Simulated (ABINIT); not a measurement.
Crystal: Cu3O2.

```
Cu O
1.0
    -2.02298    2.02298    3.67362
     2.02298   -2.02298    3.67362
     2.02298    2.02298   -3.67362
Cu O
3 2
Direct
  0.00000 0.00000 0.00000
  0.75000 0.25000 0.50000
  0.25000 0.75000 0.50000
  0.50000 0.00000 0.50000
  0.00000 0.50000 0.50000
```

The cell comes from a database or a generator and needn't be the stable form of this composition.

```yaml
Program: ABINIT 10.8.3 (patched build)
Task: relaxation of cell and atoms
Functional: PBEsol
Potentials_or_basis: JTH PAW PBE v2.0
Cutoff: 707 eV
k_mesh: 5 × 5 × 5
Occupations: fermi-dirac, width 0.05 eV
Spin: no spin polarisation
```

At the start: pressure -5.5 GPa; volume 12.03 Å³/atom.

Q: Where does the relaxation end?

A: Over 5 steps the energy falls by 8.7 meV/atom and the volume is 11.50 Å³/atom (-4.4 %); space group I4/mmm (No. 139, to 0.05 Å).

The path:
| step | energy change (eV) | largest force (eV/Å) | pressure (GPa) | volume (Å³) |
| --- | --- | --- | --- | --- |
| 1 | 0.0000 | 0.0000 | -5.47 | 60.14 |
| 2 | -0.0279 | 0.0000 | -2.97 | 59.14 |
| 3 | -0.0406 | 0.0000 | -0.13 | 57.90 |
| 4 | -0.0428 | 0.0000 | 0.13 | 57.63 |
| 5 | -0.0436 | 0.0000 | 0.00 | 57.50 |

Final structure:
```
Cu O
1.0
    -1.98722    1.98722    3.63990
     1.98722   -1.98722    3.63990
     1.98722    1.98722   -3.63990
Cu O
3 2
Direct
  0.00000 0.00000 0.00000
  0.75000 0.25000 0.50000
  0.25000 0.75000 0.50000
  0.50000 0.00000 0.50000
  0.00000 0.50000 0.50000
```

Caveat: the k mesh is coarse (spacing up to 0.44 Å⁻¹), so the values aren't converged; the PAW data sets were made with another functional, which shifts forces and pressure a little; an odd number of electrons without spin polarisation forces a metal; a magnetic or distorted state may lie lower; the run has no spin polarisation.

Cost: the PBEsol cell relaxation behind this (5 atoms in its input) took 5.7 min (wall time) on 4 MPI ranks of Intel Xeon 6975P-C (Granite Rapids). Command: `mpirun --bind-to none -np 4 abinit run.abi > log 2>&1`. The host was shared with other jobs, which can slow a run.
